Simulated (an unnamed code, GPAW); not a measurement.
## A script for TlAsF$_{6}$ (GLLB-SC)

These are simulated results from GPAW 26.7.0, not measurements. The cell began as a database structure and was relaxed with r2SCAN+rVV10 in plane waves (unnamed code). It may be hypothetical. All runs are without spin polarisation.

It is trigonal, R-3 (No. 148); a = 7.345 Å, c = 7.402 Å in the conventional setting, 14.41 Å³ an atom. Tl has 12 F at 2.92–3.04 Å; As has 6 F at 1.74 Å; F has 1 As at 1.74 Å and 2 Tl at 2.92–3.04 Å.

GLLB-SC is a model potential. Its fundamental gap is the Kohn-Sham gap plus a derivative discontinuity, which the script evaluates at the band edges among the listed k points. Its total energy isn't variational and serves nothing here.

run.py reads:

```python
import json
from ase import Atoms
from gpaw import GPAW, PW, FermiDirac

atoms = Atoms(['Tl', 'As', 'F', 'F', 'F', 'F', 'F', 'F'],
              cell=[[3.67241127, 2.12026764, 2.4673747], [-3.67241127, 2.12026764, 2.4673747], [0.0, -4.24053527, 2.4673747]],
              scaled_positions=[[0.0, 0.0, 0.0], [0.5, 0.5, 0.5], [0.690426854, 0.7975183, 0.423318807], [0.7975183, 0.423318807, 0.690426854], [0.2024817, 0.576681193, 0.309573146], [0.423318807, 0.690426854, 0.7975183], [0.576681193, 0.309573146, 0.2024817], [0.309573146, 0.2024817, 0.576681193]],
              pbc=True)
calc = GPAW(mode=PW(400), xc='GLLBSC', kpts={'size': (4, 4, 4), 'gamma': True},
            occupations=FermiDirac(0.02), maxiter=100, legacy_gpaw=True, txt='gpaw.txt')
atoms.calc = calc
res = {'energy': atoms.get_potential_energy(force_consistent=True)}
res['electrons'] = calc.get_number_of_electrons()
res['k'] = calc.get_ibz_k_points().tolist()
res['levels'] = [calc.get_eigenvalues(kpt=i).tolist() for i in range(len(res['k']))]
points = [[0.0, 0.0, 0.0], [0.5, 0.0, 0.0], [0.5, -0.5, 0.5], [0.39237, -0.60763, 0.39237], [0.5, -0.5, 0.0], [0.213542, -0.463542, -0.296875], [0.0, 0.0, 0.5]]
bands = calc.fixed_density(kpts=points, symmetry='off', nbands=round(res['electrons']) // 2 + 6, convergence={'bands': -2}, txt='bands.txt')
res['points'] = [bands.get_eigenvalues(kpt=i).tolist() for i in range(len(points))]
homo, lumo = bands.get_homo_lumo()
potential = calc.hamiltonian.xc.response.calculate_discontinuity_potential(homo, lumo)
res['discontinuity'] = bands.hamiltonian.xc.response.calculate_discontinuity(potential)
json.dump(res, open('results.json', 'w'))
print('free energy (eV):', round(res['energy'], 5))
```

Command: `python run.py`.

The log gpaw.txt, trimmed of paths, versions and times, then the last line on the terminal. An iter line gives the energy in eV and the logarithms of the changes of orbitals (plane waves alone) and density (c: converged):

```
___ ___ ___ _ _ _
 |   |   |_  | | | |

 | | | | | . | | | |

 |__ |  _|___|_____|  26.7.0
 |___|_|

Input parameters:
  kpts: {gamma: True,
         size: (4, 4, 4)}
  maxiter: 100
  mode: {ecut: 400.0,
         name: pw}
  occupations: {fixmagmom: False,
                name: fermi-dirac,
                width: 0.02}
  xc: GLLBSC

System changes: positions, numbers, cell, pbc, initial_charges, initial_magmoms

Initialize ...

species:
  Tl:
    name:    Thallium
    Z:       81.0
    valence: 13
    core:    68
    charge:  0.0  # [|e|]
    compensation charges:
      type: gauss
      rc: 0.38  # [Å]
      lmax: 2
    cutoffs:
      filter: 2.11  # [Å]
      core: 2.55  # [Å]
    projectors
    | kind |    occ | energy [eV] | rcut [Å] |

    |------|--------|-------------|----------|

    |   6s |  2.000 |      -9.910 |    1.212 |

    |   6p |  1.000 |      -2.880 |    1.270 |

    |   5d | 10.000 |     -16.502 |    1.191 |

    |    s |        |      17.302 |    1.212 |

    |    p |        |      24.332 |    1.270 |

    |    d |        |      10.709 |    1.191 |

    Using partial waves for Tl as LCAO basis

  As:
    name:    Arsenic
    Z:       33.0
    valence: 5
    core:    28
    charge:  0.0  # [|e|]
    compensation charges:
      type: gauss
      rc: 0.33  # [Å]
      lmax: 2
    cutoffs:
      filter: 1.87  # [Å]
      core: 2.96  # [Å]
    projectors
    | kind |    occ | energy [eV] | rcut [Å] |

    |------|--------|-------------|----------|

    |   4s |  2.000 |     -16.478 |    1.058 |

    |   4p |  3.000 |      -7.456 |    1.058 |

    |    s |        |      10.734 |    1.058 |

    |    p |        |      19.755 |    1.058 |

    |    d |        |       0.000 |    1.058 |

    Using partial waves for As as LCAO basis

  F:
    name:    Fluorine
    Z:       9.0
    valence: 7
    core:    2
    charge:  0.0  # [|e|]
    compensation charges:
      type: gauss
      rc: 0.20  # [Å]
      lmax: 2
    cutoffs:
      filter: 1.14  # [Å]
      core: 0.74  # [Å]
    projectors
    | kind |    occ | energy [eV] | rcut [Å] |

    |------|--------|-------------|----------|

    |   2s |  2.000 |     -36.122 |    0.635 |

    |   2p |  5.000 |     -16.598 |    0.635 |

    |    s |        |      -8.911 |    0.635 |

    |    p |        |      10.613 |    0.635 |

    |    d |        |       0.000 |    0.635 |

    Using partial waves for F as LCAO basis

Reference energy: -627592.496365  # eV

Spin-paired calculation

Convergence criteria:
 Maximum [total energy] change in last 3 cyles: 0.0005 eV / valence electron
 Maximum integral of absolute [dens]ity change: 0.0001 electrons / valence electron
 Maximum integral of absolute [eigenst]ate change: 4e-08 eV^2 / valence electron
 Maximum number of scf [iter]ations: 100
 (Square brackets indicate name in SCF output, whereas a 'c' in
 the SCF output indicates the quantity has converged.)

Symmetries present (total): 2

  ( 1  0  0)  (-1  0  0)
  ( 0  1  0)  ( 0 -1  0)
  ( 0  0  1)  ( 0  0 -1)

64 k-points: 4 x 4 x 4 Monkhorst-Pack grid + [1/8,1/8,1/8]
36 k-points in the irreducible part of the Brillouin zone
       k-points in crystal coordinates                weights
   0:     0.00000000    0.00000000    0.00000000          1/64
   1:     0.00000000    0.00000000    0.25000000          2/64
   2:     0.00000000    0.00000000    0.50000000          1/64
   3:     0.00000000    0.25000000   -0.25000000          2/64
   4:     0.00000000    0.25000000    0.00000000          2/64
   5:     0.00000000    0.25000000    0.25000000          2/64
   6:     0.00000000    0.25000000    0.50000000          2/64
   7:     0.00000000    0.50000000    0.00000000          1/64
   8:     0.00000000    0.50000000    0.25000000          2/64
   9:     0.00000000    0.50000000    0.50000000          1/64
          ...
  35:     0.50000000    0.50000000    0.50000000          1/64

Wave functions: Plane wave expansion
  Cutoff energy: 400.000 eV
  Number of coefficients (min, max): 2049, 2108
  Pulay-stress correction: 0.000000 eV/Ang^3 (de/decut=0.000000)
  Using FFTW library
  ScaLapack parameters: grid=1x1, blocksize=None
  Wavefunction extrapolation:
    Improved wavefunction reuse through dual PAW basis

Occupation numbers: Fermi-Dirac:
  width: 0.0200  # eV

Eigensolver
   Davidson(niter=2)

Densities:
  Coarse grid: 24*24*24 grid
  Fine grid: 48*48*48 grid
  Total Charge: 0.000000

Density mixing:
  Method: separate
  Backend: msr1
  Linear mixing parameter: 0.05
  old densities: 10
  Width of damping distribution: 1.1
  Damping of long wavelength oscillations: 20

Hamiltonian:
  XC and Coulomb potentials evaluated on a 48*48*48 grid
  Using the GLLBSC Exchange-Correlation functional
  External potential:
    NoExternalPotential

XC parameters: GLLBSC functional being used consists of
  -----------------------------------------------------------------------
  | Weight | Module     | Description                                   |

  -----------------------------------------------------------------------
  |  1.000 | SCREENING  | GGA_X_PBE_SOL with 2 nearest neighbor stencil |

  |  1.000 | RESPONSE   | eps=0.0500 eV                                 |

  |  1.000 | XC         | GGA_C_PBE_SOL with 2 nearest neighbor stencil |

  -----------------------------------------------------------------------

Total number of cores used: 1

Number of atoms: 8
Number of atomic orbitals: 37
Number of bands in calculation: 37
Number of valence electrons: 60
Bands to converge: occupied

... initialized

Initializing position-dependent things.

Density initialized from atomic densities
Creating initial wave functions:
  37 bands from LCAO basis set
Positions:
   0 Tl     0.000000    0.000000    0.000000    ( 0.0000,  0.0000,  0.0000)
   1 As     0.000000    0.000000    3.701062    ( 0.0000,  0.0000,  0.0000)
   2 F     -0.393284    1.359744    4.715804    ( 0.0000,  0.0000,  0.0000)
   3 F      1.374214   -0.339278    4.715804    ( 0.0000,  0.0000,  0.0000)
   4 F     -1.374214    0.339278    2.686320    ( 0.0000,  0.0000,  0.0000)
   5 F     -0.980931   -1.020466    4.715804    ( 0.0000,  0.0000,  0.0000)
   6 F      0.980931    1.020466    2.686320    ( 0.0000,  0.0000,  0.0000)
   7 F      0.393284   -1.359744    2.686320    ( 0.0000,  0.0000,  0.0000)

Unit cell:
           periodic     x           y           z      points  spacing
  1. axis:    yes    3.672411    2.120268    2.467375    24     0.2010
  2. axis:    yes   -3.672411    2.120268    2.467375    24     0.2010
  3. axis:    yes    0.000000   -4.240535    2.467375    24     0.2010

  Lengths:   4.906127   4.906127   4.906127
  Angles:   96.927404  96.927404  96.927404

Effective grid spacing dv^(1/3) = 0.2028

iter:   1   -41.068273
iter:   2   -37.453742   -1.30  -1.06
iter:   3   -30.563978   -0.95  -1.12
iter:   4   -28.488426   -1.69  -1.40
iter:   5   -29.444193   -1.48  -1.55
iter:   6   -28.016298   -2.26  -1.82
iter:   7   -28.019459   -3.52  -2.15
iter:   8   -28.104894   -3.85  -2.22
iter:   9   -28.149428   -3.83  -2.63
iter:  10   -28.147535   -4.50  -2.95
iter:  11   -28.140420c  -5.76  -3.69
iter:  12   -28.139207c  -6.32  -3.76
iter:  13   -28.141583c  -6.86  -4.34c
iter:  14   -28.140975c  -7.43c -4.61c

Converged after 14 iterations.

Energy contributions relative to reference atoms: (reference = -627592.496365)

Kinetic:         -1.841648
Potential:      +12.910895
External:        +0.000000
XC:             -40.968322
Entropy (-ST):   -0.000000
Local:           +1.758100
SIC:             +0.000000
--------------------------
Free energy:    -28.140975
Extrapolated:   -28.140975

GLLBSC response reference energy: -2.00540 eV (from HOMO)

Showing only first 2 kpts
 Kpt  Band  Eigenvalues  Occupancy
  0    28     -4.02856    2.00000
  0    29     -2.85885    2.00000
  0    30      3.75969    0.00000
  0    31      5.97782    0.00000

  1    28     -3.97241    2.00000
  1    29     -2.44670    2.00000
  1    30      3.45296    0.00000
  1    31      5.90525    0.00000

Fermi level: 0.33988

Gap: 5.148 eV
Transition (v -> c):
  (s=0, k=13, n=29, [0.25, -0.25, 0.50]) -> (s=0, k=7, n=30, [0.00, 0.50, 0.00])
Direct/indirect transitions are different
Direct gap: 5.253 eV
Transition at: (s=0, k=2, n=29, [0.00, 0.00, 0.50])

free energy (eV): -28.14097
```

The gap in the log is over the mesh alone; results.json adds the listed points. GLLB-SC gives a gap of 6.74 eV (5.147 eV Kohn-Sham over the listed points plus 1.590 eV discontinuity). On the same cell, plane-wave PBE (unnamed code, 6×6×6 k points and the special points) gives a gap of 4.74 eV and r2SCAN a gap of 5.24 eV; on shared hosts these took about 13 and 28 core-seconds on the 8-atom cell. Spin-orbit coupling, left out in all these runs, can cut or reorder the gap by tenths of an eV, up to about 1 eV with Pb or Bi.

Spin-orbit coupling is left out, which matters wherever the heavy atoms make up the band edges.
